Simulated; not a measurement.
# H₄HfO₂Se₂: one molecule under many settings

Aim: run H₄HfO₂Se₂ under a spread of inputs, and see what each costs and gives.

Method: the settings change from run to run; program: unnamed code, Gaussian basis.

## Step 1: The molecule

An earlier PBE0-D4 in a triple-zeta def2 set relaxation fixed the geometry. Hf takes a core potential in def2 sets; no spin-orbit term is included.

SMILES `[OH][Hf]([OH])([SeH])[SeH]`, 9 atoms, charge 0, spin multiplicity 1.

Atoms are counted from 1 here; the program's logs count them from 0.

Bond lengths: O1–Hf2 1.903 Å, O1–H6 0.952 Å, Hf2–O3 1.897 Å, Hf2–Se4 2.599 Å, Hf2–Se5 2.595 Å, O3–H7 0.952 Å, Se4–H8 1.471 Å, Se5–H9 1.472 Å. Angles: Hf2–O1–H6 164.5°, O1–Hf2–O3 116.6°, O1–Hf2–Se4 106.5°, O1–Hf2–Se5 109.7°, O3–Hf2–Se4 108.8°, O3–Hf2–Se5 103.6°, Se4–Hf2–Se5 111.7°, Hf2–O3–H7 166.9°, Hf2–Se4–H8 88.6°, Hf2–Se5–H9 89.8°.

## Step 2: CAM-B3LYP/def2-SVP

This run has D3(BJ) dispersion, relativity set to none.

in.yaml

```yaml
crystal:
  periodic: [false, false, false]
  atoms:
    - {symbol: O, position_ang: [-1.637496, -0.505488, 0.006790]}
    - {symbol: Hf, position_ang: [0.212530, -0.103107, -0.187041]}
    - {symbol: O, position_ang: [1.115468, -0.932721, -1.634858]}
    - {symbol: Se, position_ang: [0.384219, 2.475805, -0.461639]}
    - {symbol: Se, position_ang: [1.513190, -0.932540, 1.899564]}
    - {symbol: H, position_ang: [-2.488981, -0.931729, 0.006177]}
    - {symbol: H, position_ang: [1.367317, -1.390057, -2.431358]}
    - {symbol: H, position_ang: [-0.997499, 2.584989, 0.032266]}
    - {symbol: H, position_ang: [0.531254, -0.265172, 2.770100]}
basis:
  gaussian: {orbitals: def2-SVP}
hamiltonian: {xc: {name: CAM-B3LYP}, dispersion: d3bj, pseudopotentials: {relativity: none}}
output: {forces: true}
```

Launch:

```sh
$ dft run in.yaml --threads 4 --pin off --events-out ev --progress --plain --max-ram 10444MiB
```

Standard output (excerpt; [...] marks lines left out):

```text
Functional definition: CAM-B3LYP
  name "CAM-B3LYP"
  cite "Yanai, Tew & Handy, Chem. Phys. Lett. 393, 51 (2004) doi:10.1016/j.cplett.2004.06.011"
  cite "Iikura, Tsuneda, Yanai & Hirao, J. Chem. Phys. 115, 3540 (2001) doi:10.1063/1.1383587"
  cite "Becke, Phys. Rev. A 38, 3098 (1988) doi:10.1103/PhysRevA.38.3098"
  cite "Lee, Yang & Parr, Phys. Rev. B 37, 785 (1988) doi:10.1103/PhysRevB.37.785"
  cite "Vosko, Wilk & Nusair, Can. J. Phys. 58, 1200 (1980) doi:10.1139/p80-159"
[...]
  # Exact exchange under (alpha + beta erf(omega r))/r, Becke's under what is left of 1/r.
[...]
1406 factors; integrals over basis functions are off by at most 1.1e-3 eV
384 factors; integrals over basis functions are off by at most 1.2e-5 eV
[...]
mean field -136156.43115119 eV, -5003.6565546624 hartree, gradient 5.2e-5 eV, S^2 0.000000; 0 other end points of the search recorded, 0 dependent functions left out
[...]
reference -136156.43131641 eV, -5003.6565607341 hartree; 50, 50 occupied and 94, 94 virtual orbitals, 1406 factors
Total energy: -136156.67722573 eV, -5003.6655977350 hartree
Atom 0 at    -1.637496    -0.505488     0.006790 Å, force     0.043579     0.012829     0.003097 eV/Å
Atom 1 at     0.212530    -0.103107    -0.187041 Å, force     0.209218     0.196231     0.162754 eV/Å
Atom 2 at     1.115468    -0.932721    -1.634858 Å, force    -0.028356     0.027472     0.051093 eV/Å
Atom 3 at     0.384219     2.475805    -0.461639 Å, force    -0.009218    -0.005631     0.000513 eV/Å
Atom 4 at     1.513190    -0.932540     1.899564 Å, force    -0.019089     0.005674    -0.005866 eV/Å
Atom 5 at    -2.488981    -0.931729     0.006177 Å, force    -0.326374    -0.111377     0.017975 eV/Å
Atom 6 at     1.367317    -1.390057    -2.431358 Å, force     0.130510    -0.158158    -0.272998 eV/Å
Atom 7 at    -0.997499     2.584989     0.032266 Å, force    -0.005693     0.033939     0.007760 eV/Å
Atom 8 at     0.531254    -0.265172     2.770100 Å, force     0.005423    -0.000980     0.035671 eV/Å
Dipole moment:    -0.576566    -0.479664    -0.429135 e Å
```

Run time: 3.4 s. Hardware: 4 threads of Intel Xeon at 2.80GHz, shared host; peak memory 0.56 GiB.

Largest force 0.345 eV/Å, dipole 4.15 D.

## Step 3: wB97M-V/def2-TZVPP

This run has density fitting with def2-universal-jkfit.

in.yaml: that of step 2 with these lines changed.

```diff
@@ -13,4 +13,3 @@
 basis:
-  gaussian: {orbitals: def2-SVP}
-hamiltonian: {xc: {name: CAM-B3LYP}, dispersion: d3bj, pseudopotentials: {relativity: none}}
-output: {forces: true}
+  gaussian: {orbitals: def2-TZVPP, fitting: {mean_field: def2-universal-jkfit}}
+hamiltonian: {xc: {name: wB97M-V}}
```

The command is unchanged.

Standard output (excerpt; [...] marks lines left out):

```text
Functional definition: wB97M-V
  name "wB97M-V"
  cite "Mardirossian & Head-Gordon, J. Chem. Phys. 144, 214110 (2016) doi:10.1063/1.4952647"
  cite "Becke, J. Chem. Phys. 107, 8554 (1997) doi:10.1063/1.475007"
  cite "Vydrov & Van Voorhis, J. Chem. Phys. 133, 244103 (2010) doi:10.1063/1.3521275"
  # Of w^i u^j: cxij and so on, Table III.
[...]
  gx(w, u) = 1 - cx + cx01*u + cx10*w
  gss(w, u) = css00 + css04*u^4 + css10*w + css20*w^2 + css43*w^4*u^3
  gos(w, u) = cos00 + cos10*w + (cos20 + cos21*u)*w^2 + (cos60 + cos61*u)*w^6
[...]
      + integral(e_c_pw_mod_opposite_spin*gos(b97_w_opposite, b97_u_opposite)) + vv10(b, c)
985 factors; integrals over basis functions are off by at most 1.0e0 eV
985 factors; integrals over basis functions are off by at most 1.3e-6 eV
[...]
mean field -136163.11722052 eV, -5003.9022631783 hartree, gradient 4.0e-5 eV, S^2 0.000000; 0 other end points of the search recorded, 0 dependent functions left out
reference -136163.11727363 eV, -5003.9022651303 hartree; 50, 50 occupied and 220, 220 virtual orbitals, 985 factors
Total energy: -136163.11727363 eV, -5003.9022651303 hartree
```

Run time: 11 s. Hardware: 4 threads of Intel Xeon at 2.80GHz, shared host; peak memory 1.4 GiB.

## Step 4: wB97/def2-TZVPD

Options: multiplicity 3, atoms shaken by 0.15 Å, relativity set to scalar, the search for lower states set to off.

in.yaml

```yaml
crystal:
  periodic: [false, false, false]
  atoms:
    - {symbol: O, position_ang: [-1.840486, -0.306484, 0.323098]}
    - {symbol: Hf, position_ang: [0.165063, -0.098954, 0.034856]}
    - {symbol: O, position_ang: [1.138496, -1.034949, -1.551800]}
    - {symbol: Se, position_ang: [0.245627, 2.266632, -0.307234]}
    - {symbol: Se, position_ang: [1.696099, -0.898366, 1.876795]}
    - {symbol: H, position_ang: [-2.551121, -1.021275, -0.200546]}
    - {symbol: H, position_ang: [1.193410, -1.192490, -2.459986]}
    - {symbol: H, position_ang: [-0.843116, 2.738421, -0.003079]}
    - {symbol: H, position_ang: [0.338044, -0.288565, 2.705231]}
basis:
  gaussian: {orbitals: def2-TZVPD}
magnetization: {spin_polarized: true, initial_magnetization: 2}
hamiltonian: {xc: {name: wB97}, pseudopotentials: {relativity: scalar}}
scf: {lower_state_search: off}
```

Same command.

Standard output (excerpt; [...] marks lines left out):

```text
Functional definition: wB97
  name "wB97"
  cite "Chai & Head-Gordon, J. Chem. Phys. 128, 084106 (2008) doi:10.1063/1.2834918"
  cite "Becke, J. Chem. Phys. 107, 8554 (1997) doi:10.1063/1.475007"
[...]
  # The coefficients of nought are those of the uniform gas.
[...]
      + integral(e_c_pw_opposite_spin*poly(b97_u_opposite, 1, cos1, cos2, cos3, cos4))
[...]
1785 factors; their error is unknown
647 factors; integrals over basis functions are off by at most 4.1e-5 eV
[...]
mean field -137373.13305685 eV, -5048.3695249854 hartree, gradient 6.5e-6 eV, S^2 2.008784; 0 other end points of the search recorded, 0 dependent functions left out
reference -137373.13304299 eV, -5048.3695244759 hartree; 51, 49 occupied and 222, 224 virtual orbitals, 1785 factors
Total energy: -137373.13304299 eV, -5048.3695244759 hartree
Relativity: scalar
Checks for a lower state left out: stability, starts, cluster_reference, orbital_swaps, neighbouring_geometries, increment
```

It took 19 s on 4 threads of Intel Xeon at 2.80GHz, shared host; peak memory 0.92 GiB.

⟨S²⟩ 2.009.

## Step 5: wB97/def2-SVPD

Set apart from the defaults: charge +1, multiplicity 2, atoms shaken by 0.03 Å, relativity set to none.

in.yaml

```yaml
crystal:
  periodic: [false, false, false]
  atoms:
    - {symbol: O, position_ang: [-1.675775, -0.547924, 0.019952]}
    - {symbol: Hf, position_ang: [0.232845, -0.129705, -0.182329]}
    - {symbol: O, position_ang: [1.085535, -0.894385, -1.679554]}
    - {symbol: Se, position_ang: [0.375010, 2.478377, -0.491212]}
    - {symbol: Se, position_ang: [1.489069, -0.918160, 1.973549]}
    - {symbol: H, position_ang: [-2.431957, -0.903868, -0.010295]}
    - {symbol: H, position_ang: [1.357642, -1.392567, -2.419830]}
    - {symbol: H, position_ang: [-0.999844, 2.572451, -0.036836]}
    - {symbol: H, position_ang: [0.535091, -0.316831, 2.747070]}
basis:
  gaussian: {orbitals: def2-SVPD}
total_charge: 1
magnetization: {spin_polarized: true, initial_magnetization: 1}
hamiltonian: {xc: {name: wB97}, pseudopotentials: {relativity: none}}
```

Same command.

Standard output (excerpt; [...] marks lines left out):

```text
Functional definition: wB97
  name "wB97"
  cite "Chai & Head-Gordon, J. Chem. Phys. 128, 084106 (2008) doi:10.1063/1.2834918"
  cite "Becke, J. Chem. Phys. 107, 8554 (1997) doi:10.1063/1.475007"
[...]
  # The coefficients of nought are those of the uniform gas.
[...]
      + integral(e_c_pw_opposite_spin*poly(b97_u_opposite, 1, cos1, cos2, cos3, cos4))
1848 factors; their error is unknown
708 factors; integrals over basis functions are off by at most 3.9e-5 eV
[...]
mean field -136150.86847894 eV, -5003.4521302277 hartree, gradient 1.8e-5 eV, S^2 0.794971; 4 other end points of the search recorded, 0 dependent functions left out
reference -136150.86845296 eV, -5003.4521292731 hartree; 50, 49 occupied and 145, 146 virtual orbitals, 1848 factors
Total energy: -136150.86845296 eV, -5003.4521292731 hartree
```

Run time: 40 s. Hardware: 4 threads of Intel Xeon at 2.80GHz, shared host; peak memory 1.5 GiB.

⟨S²⟩ 0.795.

## Step 6: rPW86-PBE/def2-SVPD

Options: D3(BJ) with three-body dispersion.

in.yaml

```yaml
crystal:
  periodic: [false, false, false]
  atoms:
    - {symbol: O, position_ang: [-1.637496, -0.505488, 0.006790]}
    - {symbol: Hf, position_ang: [0.212530, -0.103107, -0.187041]}
    - {symbol: O, position_ang: [1.115468, -0.932721, -1.634858]}
    - {symbol: Se, position_ang: [0.384219, 2.475805, -0.461639]}
    - {symbol: Se, position_ang: [1.513190, -0.932540, 1.899564]}
    - {symbol: H, position_ang: [-2.488981, -0.931729, 0.006177]}
    - {symbol: H, position_ang: [1.367317, -1.390057, -2.431358]}
    - {symbol: H, position_ang: [-0.997499, 2.584989, 0.032266]}
    - {symbol: H, position_ang: [0.531254, -0.265172, 2.770100]}
basis:
  gaussian: {orbitals: def2-SVPD}
hamiltonian: {xc: {name: rPW86-PBE}, dispersion: d3bjatm}
output: {forces: true}
```

Launched as before.

Standard output (excerpt; [...] marks lines left out):

```text
Functional definition: rPW86-PBE
  name "rPW86-PBE"
  cite "Murray, Lee & Langreth, J. Chem. Theory Comput. 5, 2754 (2009) doi:10.1021/ct900365q"
  cite "Perdew, Burke & Ernzerhof, Phys. Rev. Lett. 77, 3865 (1996) doi:10.1103/PhysRevLett.77.3865"
  parent pbe
[...]
1848 factors; their error is unknown
[...]
mean field -136208.86178127 eV, -5005.5833447793 hartree, gradient 5.2e-5 eV, S^2 0.000000; 0 other end points of the search recorded, 0 dependent functions left out
[...]
reference -136208.86194426 eV, -5005.5833507690 hartree; 50, 50 occupied and 145, 145 virtual orbitals, 1848 factors
Total energy: -136209.09399221 eV, -5005.5918783737 hartree
Atom 0 at    -1.637496    -0.505488     0.006790 Å, force    -0.447774     0.020505     0.102404 eV/Å
Atom 1 at     0.212530    -0.103107    -0.187041 Å, force     0.274486     0.452307     0.461437 eV/Å
Atom 2 at     1.115468    -0.932721    -1.634858 Å, force     0.342275    -0.172234    -0.308647 eV/Å
Atom 3 at     0.384219     2.475805    -0.461639 Å, force     0.415751     0.349448    -0.171899 eV/Å
Atom 4 at     1.513190    -0.932540     1.899564 Å, force     0.465757    -0.299351     0.060507 eV/Å
Atom 5 at    -2.488981    -0.931729     0.006177 Å, force    -0.603616    -0.263744     0.014688 eV/Å
Atom 6 at     1.367317    -1.390057    -2.431358 Å, force     0.202803    -0.311902    -0.545805 eV/Å
Atom 7 at    -0.997499     2.584989     0.032266 Å, force    -0.382092     0.041663     0.134789 eV/Å
Atom 8 at     0.531254    -0.265172     2.770100 Å, force    -0.267590     0.183308     0.252525 eV/Å
Dipole moment:    -0.463342    -0.432608    -0.395423 e Å
```

Run time: 7.5 s. Hardware: 4 threads of Intel Xeon at 2.80GHz, shared host; peak memory 0.44 GiB.

Largest force 0.702 eV/Å, dipole 3.59 D.

## Step 7: r2SCAN0/def2-SVP

Set apart from the defaults: charge +1, multiplicity 2, atoms shaken by 0.03 Å, D4 dispersion.

in.yaml

```yaml
crystal:
  periodic: [false, false, false]
  atoms:
    - {symbol: O, position_ang: [-1.627671, -0.472727, 0.007115]}
    - {symbol: Hf, position_ang: [0.178985, -0.112738, -0.227901]}
    - {symbol: O, position_ang: [1.093183, -0.923694, -1.562020]}
    - {symbol: Se, position_ang: [0.377223, 2.460066, -0.459091]}
    - {symbol: Se, position_ang: [1.533065, -0.933250, 1.875584]}
    - {symbol: H, position_ang: [-2.536248, -0.965972, -0.004722]}
    - {symbol: H, position_ang: [1.320480, -1.392951, -2.370252]}
    - {symbol: H, position_ang: [-0.991623, 2.620099, 0.060845]}
    - {symbol: H, position_ang: [0.497771, -0.263466, 2.754784]}
basis:
  gaussian: {orbitals: def2-SVP}
total_charge: 1
magnetization: {spin_polarized: true, initial_magnetization: 1}
hamiltonian: {xc: {name: r2SCAN0}, dispersion: d4}
```

Launched as before.

Standard output (excerpt; [...] marks lines left out):

```text
Functional definition: r2SCAN0
  name "r2SCAN0"
  cite "Bursch, Neugebauer, Ehlert & Grimme, J. Chem. Phys. 156, 134105 (2022) doi:10.1063/5.0086040"
  cite "Furness, Kaplan, Ning, Perdew & Sun, J. Phys. Chem. Lett. 11, 8208 (2020) doi:10.1021/acs.jpclett.0c02405"
  cite "Furness, Kaplan, Ning, Perdew & Sun, J. Phys. Chem. Lett. 11, 9248 (2020) doi:10.1021/acs.jpclett.0c03077"
  parent r2scan
[...]
1404 factors; integrals over basis functions are off by at most 1.6e-3 eV
[...]
mean field -136139.59246865 eV, -5003.0377444926 hartree, gradient 1.9e-5 eV, S^2 0.771284; 2 other end points of the search recorded, 0 dependent functions left out
reference -136139.59249451 eV, -5003.0377454431 hartree; 50, 49 occupied and 94, 95 virtual orbitals, 1404 factors
Total energy: -136139.66055200 eV, -5003.0402465096 hartree
```

It took 8.5 s on 4 threads of Intel Xeon at 2.80GHz, shared host; peak memory 0.84 GiB.

⟨S²⟩ 0.771.

## Step 8: PBE0/def2-TZVPP

This run has multiplicity 3, atoms shaken by 0.03 Å, finite nuclei.

in.yaml

```yaml
crystal:
  periodic: [false, false, false]
  atoms:
    - {symbol: O, position_ang: [-1.642455, -0.543329, 0.001679]}
    - {symbol: Hf, position_ang: [0.202469, -0.120459, -0.172415]}
    - {symbol: O, position_ang: [1.091955, -0.916017, -1.632479]}
    - {symbol: Se, position_ang: [0.317561, 2.487790, -0.468491]}
    - {symbol: Se, position_ang: [1.500889, -0.908320, 1.934367]}
    - {symbol: H, position_ang: [-2.495637, -0.910102, -0.006602]}
    - {symbol: H, position_ang: [1.323410, -1.376049, -2.423245]}
    - {symbol: H, position_ang: [-0.980218, 2.527991, 0.034012]}
    - {symbol: H, position_ang: [0.531723, -0.232504, 2.834512]}
basis:
  gaussian: {orbitals: def2-TZVPP, nuclear_model: gaussian}
magnetization: {spin_polarized: true, initial_magnetization: 2}
hamiltonian: {xc: {name: PBE0}}
output: {forces: true}
```

Same command.

Standard output (excerpt; [...] marks lines left out):

```text
Functional definition: PBE0
  name "PBE0"
  cite "Adamo & Barone, J. Chem. Phys. 110, 6158 (1999) doi:10.1063/1.478522"
  cite "Perdew, Burke & Ernzerhof, Phys. Rev. Lett. 77, 3865 (1996) doi:10.1103/PhysRevLett.77.3865"
  parent pbe
[...]
1766 factors; their error is unknown
[...]
mean field -136148.68231630 eV, -5003.3717902324 hartree, gradient 8.4e-6 eV, S^2 2.007234; 6 other end points of the search recorded, 0 dependent functions left out
[...]
reference -136148.68235244 eV, -5003.3717915606 hartree; 51, 49 occupied and 219, 221 virtual orbitals, 1766 factors
Total energy: -136148.68235244 eV, -5003.3717915606 hartree
Atom 0 at    -1.642455    -0.543329     0.001679 Å, force     0.289304     0.305598     0.370268 eV/Å
Atom 1 at     0.202469    -0.120459    -0.172415 Å, force    -0.566722    -0.508149    -0.685945 eV/Å
Atom 2 at     1.091955    -0.916017    -1.632479 Å, force     0.615623    -0.123744    -0.758409 eV/Å
Atom 3 at     0.317561     2.487790    -0.468491 Å, force     2.279750     0.901464    -0.625401 eV/Å
Atom 4 at     1.500889    -0.908320     1.934367 Å, force     0.240532    -0.001893     1.237373 eV/Å
Atom 5 at    -2.495637    -0.910102    -0.006602 Å, force    -1.218492    -0.474921     0.000103 eV/Å
Atom 6 at     1.323410    -1.376049    -2.423245 Å, force     0.149420    -0.191911    -0.302218 eV/Å
Atom 7 at    -0.980218     2.527991     0.034012 Å, force    -2.122227     0.174134     0.715595 eV/Å
Atom 8 at     0.531723    -0.232504     2.834512 Å, force     0.332812    -0.080577     0.048634 eV/Å
Dipole moment:    -0.366199    -0.218125    -0.169429 e Å
```

Wall time 24 s (4 threads of Intel Xeon at 2.80GHz, shared host); peak memory 1.5 GiB.

Largest force 2.530 eV/Å, dipole 2.20 D, ⟨S²⟩ 2.007.

## Step 9: BHLYP/def2-TZVPP

Set apart from the defaults: atoms shaken by 0.08 Å, high accuracy, the search for lower states set to light.

in.yaml

```yaml
crystal:
  periodic: [false, false, false]
  atoms:
    - {symbol: O, position_ang: [-1.541666, -0.484973, -0.121504]}
    - {symbol: Hf, position_ang: [0.175729, -0.058314, -0.161389]}
    - {symbol: O, position_ang: [1.051022, -0.997484, -1.738925]}
    - {symbol: Se, position_ang: [0.408013, 2.628464, -0.497941]}
    - {symbol: Se, position_ang: [1.605169, -0.910977, 2.053372]}
    - {symbol: H, position_ang: [-2.414590, -1.061089, 0.139276]}
    - {symbol: H, position_ang: [1.402769, -1.481253, -2.308277]}
    - {symbol: H, position_ang: [-0.826188, 2.568679, 0.041879]}
    - {symbol: H, position_ang: [0.490101, -0.362937, 2.784068]}
basis:
  gaussian: {orbitals: def2-TZVPP}
hamiltonian: {xc: {name: BHLYP}}
accuracy: high
scf: {lower_state_search: light}
```

Same command.

Standard output:

```text
Functional definition: BHLYP
  name "BHLYP"
  cite "Becke, J. Chem. Phys. 98, 1372 (1993) doi:10.1063/1.464304"
  cite "Becke, Phys. Rev. A 38, 3098 (1988) doi:10.1103/PhysRevA.38.3098"
  cite "Lee, Yang & Parr, Phys. Rev. B 37, 785 (1988) doi:10.1103/PhysRevB.37.785"
  parameter a = 0.5
  exchange = (1 - a)*b88_x + a*exact_x
  correlation = lyp_c
4427 factors; integrals over basis functions are off by at most 1.1e-6 eV
mean field evaluation 1: about -136156.2215 eV, gradient 7.7e1 eV
mean field evaluation 2: about -136135.5879 eV, gradient 1.3e2 eV
mean field evaluation 4: about -136166.1697 eV, gradient 6.4e0 eV
mean field evaluation 8: about -136166.3997 eV, gradient 8.9e-1 eV
mean field evaluation 16: about -136166.4021 eV, gradient 2.1e-4 eV
mean field -136166.40208258 eV, -5004.0229796326 hartree, gradient 4.6e-8 eV, S^2 0.000000; 0 other end points of the search recorded, 0 dependent functions left out
reference -136166.40211414 eV, -5004.0229807924 hartree; 50, 50 occupied and 220, 220 virtual orbitals, 4427 factors
Total energy: -136166.40211414 eV, -5004.0229807924 hartree
```

It took 17 s on 4 threads of Intel Xeon at 2.80GHz, shared host; peak memory 2.2 GiB.

## Step 10: B3LYP/def2-mTZVPP

This run has D3(BJ) dispersion.

in.yaml

```yaml
crystal:
  periodic: [false, false, false]
  atoms:
    - {symbol: O, position_ang: [-1.637496, -0.505488, 0.006790]}
    - {symbol: Hf, position_ang: [0.212530, -0.103107, -0.187041]}
    - {symbol: O, position_ang: [1.115468, -0.932721, -1.634858]}
    - {symbol: Se, position_ang: [0.384219, 2.475805, -0.461639]}
    - {symbol: Se, position_ang: [1.513190, -0.932540, 1.899564]}
    - {symbol: H, position_ang: [-2.488981, -0.931729, 0.006177]}
    - {symbol: H, position_ang: [1.367317, -1.390057, -2.431358]}
    - {symbol: H, position_ang: [-0.997499, 2.584989, 0.032266]}
    - {symbol: H, position_ang: [0.531254, -0.265172, 2.770100]}
basis:
  gaussian: {orbitals: def2-mTZVPP}
hamiltonian: {xc: {name: B3LYP}, dispersion: d3bj}
```

The command is unchanged.

Standard output (excerpt; [...] marks lines left out):

```text
Functional definition: B3LYP
  name "B3LYP"
  cite "Stephens, Devlin, Chabalowski & Frisch, J. Phys. Chem. 98, 11623 (1994) doi:10.1021/j100096a001"
  cite "Becke, Phys. Rev. A 38, 3098 (1988) doi:10.1103/PhysRevA.38.3098"
  cite "Lee, Yang & Parr, Phys. Rev. B 37, 785 (1988) doi:10.1103/PhysRevB.37.785"
  cite "Vosko, Wilk & Nusair, Can. J. Phys. 58, 1200 (1980) doi:10.1139/p80-159"
[...]
1683 factors; their error is unknown
[...]
mean field -136175.36817250 eV, -5004.3524773597 hartree, gradient 7.4e-5 eV, S^2 0.000000; 0 other end points of the search recorded, 0 dependent functions left out
reference -136175.36844622 eV, -5004.3524874188 hartree; 50, 50 occupied and 126, 126 virtual orbitals, 1683 factors
Total energy: -136175.81506455 eV, -5004.3689003394 hartree
```

It took 2.4 s on 4 threads of Intel Xeon at 2.80GHz, shared host; peak memory 0.59 GiB.

## Step 11: The runs in one table

```tsv
level	charge	multiplicity	geometry	functions	energy (eV)	time
CAM-B3LYP/def2-SVP	0	1	relaxed	144	-136156.677	3.4 s
wB97M-V/def2-TZVPP	0	1	relaxed	270	-136163.117	11 s
wB97/def2-TZVPD	0	3	shaken	273	-137373.133	19 s
wB97/def2-SVPD	1	2	shaken	195	-136150.868	40 s
rPW86-PBE/def2-SVPD	0	1	relaxed	195	-136209.094	7.5 s
r2SCAN0/def2-SVP	1	2	shaken	144	-136139.661	8.5 s
PBE0/def2-TZVPP	0	3	shaken	270	-136148.682	24 s
BHLYP/def2-TZVPP	0	1	shaken	270	-136166.402	17 s
B3LYP/def2-mTZVPP	0	1	relaxed	176	-136175.815	2.4 s
```

## Step 12: Outcome

| quantity | value |
| --- | --- |
| runs | 9 |
| quickest | B3LYP/def2-mTZVPP, 2.4 s |
| slowest | wB97/def2-SVPD, 40 s |
| spread of total energies, same state and geometry | 52.4 eV |
| dipole, same state and geometry | 3.59 to 4.15 D |

In words: wB97/def2-SVPD took 16 times as long as B3LYP/def2-mTZVPP. The jobs differ in tasks and options as well as level. The totals spread over 52 eV; they can't be compared across methods or bases. At the PBE0-D4/def2-TZVP geometry and in the same state, the sound runs without point charges leave forces up to 0.70 eV/Å (rPW86-PBE/def2-SVPD).
